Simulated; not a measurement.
**Ge: what changed settings do**

The task: vary one input for Ge at random, run each variation, and where one fails, undo its changes one group at a time.

Method: DFT PBE, scalar-relativistic, plane waves, PAW for the reference; the trials change it, as their inputs show.

5 further runs of the same task are left out: 3 that didn't finish, 2 set aside as unsound or not needed.

## (1) Starting point

It takes space group Imma (No. 74, orthorhombic). Conventional cell: a = 4.992 Å, b = 5.302 Å, c = 2.874 Å, α = 90.00°, β = 90.00°, γ = 90.00°. Ge (site symmetry mm2) is surrounded by 6 Ge at 2.68 to 2.87 Å.

As a file:

```
CELL_PARAMETERS angstrom
-2.49590 2.65086 1.43695
2.49590 -2.65086 1.43695
2.49590 2.65086 -1.43695
ATOMIC_POSITIONS crystal
Ge 0.18594 0.93594 0.25000
Ge 0.81406 0.06406 0.75000
```

The structure comes from the Materials Project (structure only); it is used as listed.

## (2) The reference input

File input.yaml:

```yaml
crystal:
  lattice:
    - [-2.495898, 2.650863, 1.436947]
    - [2.495898, -2.650863, 1.436947]
    - [2.495898, 2.650863, -1.436947]
  atoms:
    - { symbol: Ge, position: [0.185943, 0.935943, 0.25] }
    - { symbol: Ge, position: [0.814057, 0.064057, 0.75] }
basis:
  ecutwfc: 420
kpoints:
  mp_grid: { grid: [6, 6, 6] }
hamiltonian:
  xc: pbe
scf:
  occupations: { method: gaussian, width: 0.1 }
output:
  forces: true
  stress: true
  eigenvalues: true
```

Its results, from an earlier run: -4294.7487 eV/atom at zero smearing, pressure 1.84 GPa, largest force 0.017 eV/Å, no gap on the mesh, in 6 SCF cycles and 4.7 s.

These settings were drawn at random to show what each does; none of the numbers is a converged property of the crystal. Energies are extrapolated to zero smearing. Many trials also carry a cap on SCF cycles, which stays when other changes are undone.

## (3) Trial 1

File input.yaml:

```yaml
crystal:
  lattice:
    - [-2.495898, 2.650863, 1.436947]
    - [2.495898, -2.650863, 1.436947]
    - [2.495898, 2.650863, -1.436947]
  atoms:
    - { symbol: Ge, position: [0.496943, 1.891943, 0.407] }
    - { symbol: Ge, position: [1.125057, 1.020057, 0.907] }
basis:
  ecutwfc: "13 Ha"
  ecutrho_ratio: 8
kpoints:
  mp_grid: { grid: [2, 2, 2] }
  band_path: { path: [[0, 0, 0], [0.5, 0, 0], [0.5, 0.5, 0.5]], npoints: 4 }
hamiltonian:
  xc: lda
scf:
  occupations: { method: tetrahedron_uncorrected }
  lower_state_search: "off"
output:
  forces: true
  stress: true
  eigenvalues: true
```

Launch:

```sh
$ dft run input.yaml --threads 1 --pin off --max-ram 1331MiB --backend cpu --events-out ev --progress --plain --runs-dir out
```

What it wrote, shortened:

```text
Warning: basis.ecutwfc = 353.74802119784397 eV is below the records' recommended 420 eV, and the density's cutoff is lower with it unless basis.ecutrho_ratio is high enough to keep the records' density cutoff: compare with a run at a higher cutoff
Warning: RAYON_NUM_THREADS=1 ignored (pool sized by the plan → 1); use --threads N
band count auto-derived: 21 (N_el = 28.0; filled up to band 14; 18 by the electrons, moments and atoms)
[...]
Pseudopotentials: kind: paw
Pseudopotential: Ge, paw, valence charge 14, recommended cutoff 420 eV (normal), Ge.paw
Functional definition: SPW92
[...]
Crystal: 2 atoms, lattice volume = 38.029 Å³
Basis set: ecut = 353.74802119784397 eV, 567 PW (Γ)
Bands: 21, of which v1, the nominal top of the filled ones, is band 14 counted from 1 (13 counted from 0)
Symmetry: 8 space group operations
Space group: Imma (ITA 74), of the structure as read, at distance tolerance 3.4e-5 Å
k-points: 5 of 8
[...]
SCF iter   1: F=—  HF=-8429.927056 eV  |F-HF|=—  |Δ(HF+E_count)|=         —  Δρ=1.61e-2  dr2=1.06e-1  ethr=1.77e-3  ⟨swp⟩=6.4  Hψ=476  notcnv=0
[...]
SCF iter   7: F=-8429.891276 eV  HF=-8429.891276 eV  |F-HF|=8.62e-9  |Δ(HF+E_count)|=   2.16e-6  Δρ=7.39e-6  dr2=1.49e-8  ethr=3.40e-10  ⟨swp⟩=4.0  Hψ=334  notcnv=0
[...]
NSCF: frozen V_eff on 9 k-points
SCF converged after 7 iterations
Free energy (F): -8429.891276 eV
[...]
E sigma→0 (E₀):  -8429.891276 eV
Entropy (-TS):   -0.220671 eV (-110.335 meV/atom)
Fermi energy:    10.026588 eV
[...]
--- Forces (eV/Å), atoms counted from 1 ---
  atom   1  Ge     0.00000000     0.00000000    -0.26750066
  atom   2  Ge     0.00000000     0.00000000     0.26750066
[...]
--- Stress (GPa, compression-positive) ---
       12.178194       0.000000       0.000000
        0.000000      26.973561       0.000000
        0.000000       0.000000     -19.838452
  P = ⅓ Tr σ = 6.4378 GPa (64.378 kbar)
--- Band table (eV; the first three rows and the last of 5) ---
  k-point 0: bands = ["-14.1454", "-14.0834", "-14.0438", "-14.0434", "-14.0267", "-13.9540", "-13.9291", "-13.9191", "-13.8906", "-13.8314", "-2.5721", "6.6805", "8.1370", "8.6511", "13.9931", "17.4202", "17.6790", "18.4081", "18.6013", "21.2907", "23.1950"]
[...]
```

Run time: 3.1 s. Hardware: 1 thread of an x86-64 CPU, shared host; peak memory 0.28 GiB.

The run converges in 7 SCF iterations on 5 irreducible k-points: pressure 6.44 GPa, largest force 0.268 eV/Å, no gap on the mesh. It warns that the cutoff lies under the recommended one.

## (4) Trial 2

input.yaml, as its differences from that of step 2:

```diff
@@ -11,3 +11,3 @@
 kpoints:
-  mp_grid: { grid: [6, 6, 6] }
+  mp_grid: { grid: [2, 1, 1], shift: [0.25, 0.25, 0.25] }
 hamiltonian:
@@ -16,2 +16,3 @@
   occupations: { method: gaussian, width: 0.1 }
+  max_iter: 40
 output:
@@ -20 +21,2 @@
   eigenvalues: true
+  optics: { e_range: [0, 10], sigma: 0.2 }
```

Launch:

```sh
$ dft run input.yaml --threads 1 --pin off --max-ram 1331MiB --backend cpu --events-out ev --progress --plain --runs-dir out
```

What it wrote, shortened:

```text
Warning: crystal.symmetry: narrowed to the stabiliser of the k-point mesh — unitary ops 8 → 2; excluded 6 operations that carry the 2×1×1 mesh (shift [0.25, 0.25, 0.25]) neither onto itself nor onto its reverse (the run samples exactly the mesh kpoints.mp_grid names, as under [...]
Warning: RAYON_NUM_THREADS=1 ignored (pool sized by the plan → 1); use --threads N
[...]
Pseudopotentials: kind: paw
Pseudopotential: Ge, paw, valence charge 14, recommended cutoff 420 eV (normal), Ge.paw
Functional definition: PBE
[...]
Crystal: 2 atoms, lattice volume = 38.029 Å³
Basis set: ecut = 420 eV, 765 PW (Γ), exchange–correlation on 54×54×54 points (8 copies of the dense FFT grid, shifted against one another)
Bands: 18, of which v1, the nominal top of the filled ones, is band 14 counted from 1 (13 counted from 0)
Symmetry: 2 space group operations
k-points: 2
[...]
SCF iter   1: F=—  HF=-8589.880782 eV  |F-HF|=—  |Δ(HF+E_count)|=         —  Δρ=1.24e-2  dr2=6.97e-2  ethr=1.77e-3  ⟨swp⟩=5.0  Hψ=144  notcnv=0
[...]
SCF iter   9: F=-8589.859106 eV  HF=-8589.859106 eV  |F-HF|=5.46e-12  |Δ(HF+E_count)|=  3.64e-12  Δρ=5.51e-8  dr2=1.32e-12  ethr=1.00e-12  ⟨swp⟩=5.0  Hψ=136  notcnv=0
[...]
SCF converged after 9 iterations
Free energy (F): -8589.859106 eV
[...]
E sigma→0 (E₀):  -8589.859105 eV
Entropy (-TS):   -0.000003 eV (-0.001 meV/atom)
Fermi energy:    11.904659 eV
[...]
--- Forces (eV/Å), atoms counted from 1 ---
  atom   1  Ge     0.25162477     0.07274692     0.31400413
  atom   2  Ge    -0.25162477    -0.07274692    -0.31400413
[...]
--- Stress (GPa, compression-positive) ---
       10.650941       8.377522      19.910490
        8.377522     -28.921554       7.152555
       19.910490       7.152555      16.286490
  P = ⅓ Tr σ = -0.6614 GPa (-6.614 kbar)
--- Band table (eV) ---
  k-point 0: bands = ["-13.9402", "-13.9026", "-13.8991", "-13.8703", "-13.8355", "-13.8160", "-13.7883", "-13.7666", "-13.7475", "-13.7039", "2.2549", "3.4520", "7.5151", "8.6811", "12.2208", "14.7211", "15.7342", "15.9911"]
[...]
```

Wall time 35 s (1 thread of an x86-64 CPU, shared host); peak memory 0.38 GiB.

The run converges in 9 SCF iterations on 2 irreducible k-points: energy 181 meV per atom below the reference, pressure -0.66 GPa, largest force 0.409 eV/Å, gap between the k-points 0.63 eV. It warns that the mesh lowers the symmetry.

## (5) Trial 3

input.yaml, as its differences from that of step 2:

```diff
@@ -11,7 +11,10 @@
 kpoints:
-  mp_grid: { grid: [6, 6, 6] }
+  mp_grid: { grid: [3, 5, 6] }
 hamiltonian:
   xc: pbe
+  dispersion: d3bj
 scf:
   occupations: { method: gaussian, width: 0.1 }
+  eigensolver: { real_solve: false }
+  max_iter: 71
 output:
```

Launch:

```sh
$ dft run input.yaml --threads 1 --pin off --max-ram 1331MiB --backend cpu --events-out ev --progress --plain --runs-dir out
```

What it wrote, shortened:

```text
Warning: crystal.symmetry: narrowed to the stabiliser of the k-point mesh — unitary ops 8 → 2; excluded 6 operations that carry a point of the 3×5×6 mesh (shift [0, 0, 0]) off the mesh (the run samples exactly the mesh kpoints.mp_grid names, as under crystal.symmetry.detect: false, and [...]
Warning: RAYON_NUM_THREADS=1 ignored (pool sized by the plan → 1); use --threads N
[...]
Pseudopotentials: kind: paw
Pseudopotential: Ge, paw, valence charge 14, recommended cutoff 420 eV (normal), Ge.paw
Functional definition: PBE
[...]
Crystal: 2 atoms, lattice volume = 38.029 Å³
Basis set: ecut = 420 eV, 765 PW (Γ), exchange–correlation on 54×54×54 points (8 copies of the dense FFT grid, shifted against one another)
Bands: 18, of which v1, the nominal top of the filled ones, is band 14 counted from 1 (13 counted from 0)
Symmetry: 2 space group operations
k-points: 46 of 90
[...]
SCF iter   1: F=—  HF=-8590.177488 eV  |F-HF|=—  |Δ(HF+E_count)|=         —  Δρ=1.78e-3  dr2=1.55e-3  ethr=1.77e-3  ⟨swp⟩=5.2  Hψ=3400  notcnv=0
[...]
SCF iter   7: F=-8590.176744 eV  HF=-8590.176744 eV  |F-HF|=1.33e-8  |Δ(HF+E_count)|=   4.47e-8  Δρ=6.11e-6  dr2=8.12e-9  ethr=3.57e-10  ⟨swp⟩=4.5  Hψ=2585  notcnv=0
[...]
SCF converged after 7 iterations
Free energy (F): -8590.176744 eV
[...]
E sigma→0 (E₀):  -8590.173790 eV
Entropy (-TS):   -0.005908 eV (-2.954 meV/atom)
Fermi energy:    10.677939 eV
[...]
--- Forces (eV/Å), atoms counted from 1 ---
  atom   1  Ge    -0.07075335    -0.16271706    -0.04984821
  atom   2  Ge     0.07075335     0.16271706     0.04984821
[...]
--- Stress (GPa, compression-positive) ---
       -1.539904       0.260325      -3.600875
        0.260325      -1.727203       2.927332
       -3.600875       2.927331      -3.254765
  P = ⅓ Tr σ = -2.1740 GPa (-21.740 kbar)
--- Band table (eV; the first three rows and the last of 46) ---
  k-point 0: bands = ["-13.9456", "-13.8666", "-13.8662", "-13.8657", "-13.8301", "-13.7918", "-13.7341", "-13.7291", "-13.7046", "-13.6350", "-2.2908", "6.9929", "8.4582", "8.9056", "14.2729", "17.7617", "17.9852", "18.7092"]
[...]
```

Wall time 6.8 s (1 thread of an x86-64 CPU, shared host); peak memory 0.33 GiB.

The run converges in 7 SCF iterations on 46 irreducible k-points: pressure -2.17 GPa, largest force 0.184 eV/Å, no gap on the mesh. It warns that the mesh lowers the symmetry.

## (6) Trial 4

File input.yaml:

```yaml
crystal:
  lattice:
    - [-2.495898, 2.650863, 1.436947]
    - [2.495898, -2.650863, 1.436947]
    - [2.495898, 2.650863, -1.436947]
  atoms:
    - { symbol: Ge, position: [1.151943, 1.219943, 0.647] }
    - { symbol: Ge, position: [1.780057, 0.348057, 1.147] }
basis:
  ecutwfc: 170
  ecutrho_ratio: 8
kpoints:
  mp_grid: { grid: [6, 6, 6] }
hamiltonian:
  xc: pbe
  dispersion: d4
scf:
  occupations: { method: gaussian, width: 0.1 }
  algorithm: direct_min
  max_iter: 80
output:
  forces: true
  stress: true
  eigenvalues: true
```

Launch:

```sh
$ dft run input.yaml --threads 1 --pin off --max-ram 1331MiB --backend cpu --events-out ev --progress --plain --runs-dir out
```

What it wrote, shortened:

```text
Warning: basis.ecutwfc = 170 eV is below the records' recommended 420 eV, and the density's cutoff is lower with it unless basis.ecutrho_ratio is high enough to keep the records' density cutoff: compare with a run at a higher cutoff
Warning: basis.ecutrho_ratio = 8 (ecutrho = 1360 eV) is below the records' recommended 1680 eV
Warning: RAYON_NUM_THREADS=1 ignored (pool sized by the plan → 1); use --threads N
[...]
Pseudopotentials: kind: paw
Pseudopotential: Ge, paw, valence charge 14, recommended cutoff 420 eV (normal), Ge.paw
Functional definition: PBE
[...]
Crystal: 2 atoms, lattice volume = 38.029 Å³
Basis set: ecut = 170 eV, 191 PW (Γ), exchange–correlation on 48×48×48 points (8 copies of the dense FFT grid, shifted against one another)
Bands: 18, of which v1, the nominal top of the filled ones, is band 14 counted from 1 (13 counted from 0)
Symmetry: 8 space group operations
Space group: Imma (ITA 74), of the structure as read, at distance tolerance 3.4e-5 Å
k-points: 46 of 216
[...]
SCF converged after 5 iterations
Stability not checked: this state was not tested for a lower state beside it, because a direct minimisation reached the state, and no test of it is asked (direct_minimisation; see scf.lower_state_search)
Free energy (F): -8541.524022 eV
[...]
E sigma→0 (E₀):  -8541.522288 eV
Entropy (-TS):   -0.003467 eV (-1.734 meV/atom)
Fermi energy:    10.393521 eV
[...]
--- Forces (eV/Å), atoms counted from 1 ---
  atom   1  Ge     0.00000000     0.00000000     0.09134123
  atom   2  Ge     0.00000000     0.00000000    -0.09134123
[...]
--- Stress (GPa, compression-positive) ---
      -15.317349       0.000000       0.000000
        0.000000     -13.175283       0.000000
        0.000000       0.000000      11.005560
  P = ⅓ Tr σ = -5.8290 GPa (-58.290 kbar)
--- Band table (eV; the first three rows and the last of 46) ---
  k-point 0: bands = ["-22.6185", "-21.9455", "-21.9097", "-21.8417", "-21.5627", "-21.4663", "-21.4129", "-21.3751", "-21.3295", "-21.0877", "-2.8250", "5.8482", "8.0673", "8.5202", "14.3708", "17.0388", "17.1372", "17.7940"]
[...]
```

Wall time 9.8 s (1 thread of an x86-64 CPU, shared host); peak memory 0.3 GiB.

The run converges in 5 SCF iterations on 46 irreducible k-points: pressure -5.83 GPa, largest force 0.091 eV/Å, no gap on the mesh. It warns that the cutoff lies under the recommended one.

## (7) Trial 5

input.yaml, as its differences from that of step 2:

```diff
@@ -8,2 +8,3 @@
     - { symbol: Ge, position: [0.814057, 0.064057, 0.75] }
+total_charge: -0.1
 basis:
@@ -14,4 +15,6 @@
   xc: pbe
+  dispersion: none
 scf:
-  occupations: { method: gaussian, width: 0.1 }
+  occupations: { method: fermi_dirac, width: 0.03 }
+  convergence: { dr2_threshold: "1e-7 eV" }
 output:
```

Launch:

```sh
$ dft run input.yaml --threads 1 --pin off --max-ram 1331MiB --backend cpu --events-out ev --progress --plain --runs-dir out
```

What it wrote, shortened:

```text
Warning: output.stress: scf.convergence.dr2_threshold = 1e-7 eV (the SCF's general default) is looser than the 2e-10 eV advised for a printed stress (1e-10 eV for each atom of the cell: 2). What an SCF threshold leaves in a stress goes as its square root, and in the free energy as the [...]
Warning: RAYON_NUM_THREADS=1 ignored (pool sized by the plan → 1); use --threads N
[...]
Pseudopotentials: kind: paw
Pseudopotential: Ge, paw, valence charge 14, recommended cutoff 420 eV (normal), Ge.paw
Functional definition: PBE
[...]
Crystal: 2 atoms, lattice volume = 38.029 Å³
Basis set: ecut = 420 eV, 765 PW (Γ), exchange–correlation on 54×54×54 points (8 copies of the dense FFT grid, shifted against one another)
Bands: 19, of which v1, the nominal top of the filled ones, is band 14 counted from 1 (13 counted from 0)
Symmetry: 8 space group operations
Space group: Imma (ITA 74), of the structure as read, at distance tolerance 3.4e-5 Å
k-points: 46 of 216
[...]
SCF iter   1: F=—  HF=-8588.419514 eV  |F-HF|=—  |Δ(HF+E_count)|=         —  Δρ=1.56e-2  dr2=4.88e-2  ethr=1.77e-3  ⟨swp⟩=6.0  Hψ=3943  notcnv=0
[...]
SCF iter   6: F=-8588.391702 eV  HF=-8588.391702 eV  |F-HF|=2.26e-9  |Δ(HF+E_count)|=   8.67e-9  Δρ=4.64e-6  dr2=5.83e-9  ethr=3.56e-10  ⟨swp⟩=6.4  Hψ=3955  notcnv=0
[...]
SCF converged after 6 iterations
Free energy (F): -8588.391702 eV
[...]
E sigma→0 (E₀):  -8588.390277 eV
Entropy (-TS):   -0.002850 eV (-1.425 meV/atom)
Fermi energy:    11.159575 eV
[...]
--- Forces (eV/Å), atoms counted from 1 ---
  atom   1  Ge     0.00000000     0.00000000    -0.01609249
  atom   2  Ge     0.00000000     0.00000000     0.01609249
[...]
--- Stress (GPa, compression-positive) ---
        0.204072       0.000000       0.000000
        0.000000       4.835171       0.000000
        0.000000       0.000000      -1.171913
  P = ⅓ Tr σ = 1.2891 GPa (12.891 kbar)
--- Band table (eV; the first three rows and the last of 46) ---
  k-point 0: bands = ["-13.9026", "-13.8304", "-13.8285", "-13.8230", "-13.7921", "-13.7533", "-13.6956", "-13.6900", "-13.6607", "-13.5902", "-2.3103", "6.9877", "8.4375", "8.8880", "14.2280", "17.7430", "17.9707", "18.6927", "19.0273"]
[...]
```

It took 6.6 s on 1 thread of an x86-64 CPU, shared host; peak memory 0.33 GiB.

The run converges in 6 SCF iterations on 46 irreducible k-points: pressure 1.29 GPa (with the neutralising background of the charged cell), largest force 0.016 eV/Å, no gap on the mesh. It warns that the typed SCF threshold is loose for the stress.

## (8) Trial 6

File input.yaml:

```yaml
crystal:
  lattice:
    - [-2.495898, 2.650863, 1.436947]
    - [2.495898, -2.650863, 1.436947]
    - [2.495898, 2.650863, -1.436947]
  atoms:
    - { symbol: Ge, position: [1.084943, 1.341943, 0.829] }
    - { symbol: Ge, position: [1.713057, 0.470057, 1.329] }
total_charge: -0.5
basis:
  ecutwfc: 370
kpoints:
  mp_grid: { grid: [6, 6, 6] }
hamiltonian:
  xc: blyp
scf:
  occupations: { method: methfessel_paxton, width: 0.22 }
output:
  forces: true
  stress: true
  eigenvalues: true
```

Launch:

```sh
$ dft run input.yaml --threads 1 --pin off --max-ram 1331MiB --backend cpu --events-out ev --progress --plain --runs-dir out
```

What it wrote, shortened:

```text
Warning: basis.ecutwfc = 370 eV is below the records' recommended 420 eV, and the density's cutoff is lower with it unless basis.ecutrho_ratio is high enough to keep the records' density cutoff: compare with a run at a higher cutoff
Warning: RAYON_NUM_THREADS=1 ignored (pool sized by the plan → 1); use --threads N
[...]
Pseudopotentials: kind: paw
Pseudopotential: Ge, paw, valence charge 14, recommended cutoff 420 eV (normal), Ge.paw
Functional definition: BLYP
[...]
Crystal: 2 atoms, lattice volume = 38.029 Å³
Basis set: ecut = 370 eV, 619 PW (Γ), exchange–correlation on 50×50×50 points (8 copies of the dense FFT grid, shifted against one another)
Bands: 19, of which v1, the nominal top of the filled ones, is band 14 counted from 1 (13 counted from 0)
Symmetry: 8 space group operations
Space group: Imma (ITA 74), of the structure as read, at distance tolerance 3.4e-5 Å
k-points: 46 of 216
[...]
Free energy (F): -8603.768192 eV
[...]
E sigma→0 (E₀):  -8603.766698 eV
Entropy (-TS):   -0.005978 eV (-2.989 meV/atom)
Fermi energy:    11.711715 eV
Step filling:    the computed levels leave a gap of 0.0348 eV = 0.2 smearing widths at the electron count; against every level under it full and every level over it empty, smearing changes F+E_penalty+E_count by -2.084 meV and its σ→0 estimate by -0.590 meV
[...]
--- Forces (eV/Å), atoms counted from 1 ---
  atom   1  Ge     0.00000000     0.00000000    -0.09250732
  atom   2  Ge     0.00000000     0.00000000     0.09250732
[...]
--- Stress (GPa, compression-positive) ---
        4.325187       0.000000       0.000000
        0.000000       7.357957       0.000000
        0.000000       0.000000       4.610256
  P = ⅓ Tr σ = 5.4311 GPa (54.311 kbar)
--- Band table (eV; the first three rows and the last of 46) ---
  k-point 0: bands = ["-13.5179", "-13.4387", "-13.4338", "-13.4336", "-13.3988", "-13.3583", "-13.3011", "-13.2942", "-13.2750", "-13.2034", "-1.9614", "7.1544", "8.7912", "9.2224", "14.9006", "17.9865", "18.1683", "18.8648", "19.1925"]
[...]
```

It took 8.1 s on 1 thread of an x86-64 CPU, shared host; peak memory 0.32 GiB.

The run converges in 8 SCF iterations on 46 irreducible k-points: pressure 5.43 GPa (with the neutralising background of the charged cell), largest force 0.093 eV/Å, no gap on the mesh. It warns that the cutoff lies under the recommended one. Forces of this functional on these PAW sets can be off by 10 %.

(Part 1 of 2 ends here.)
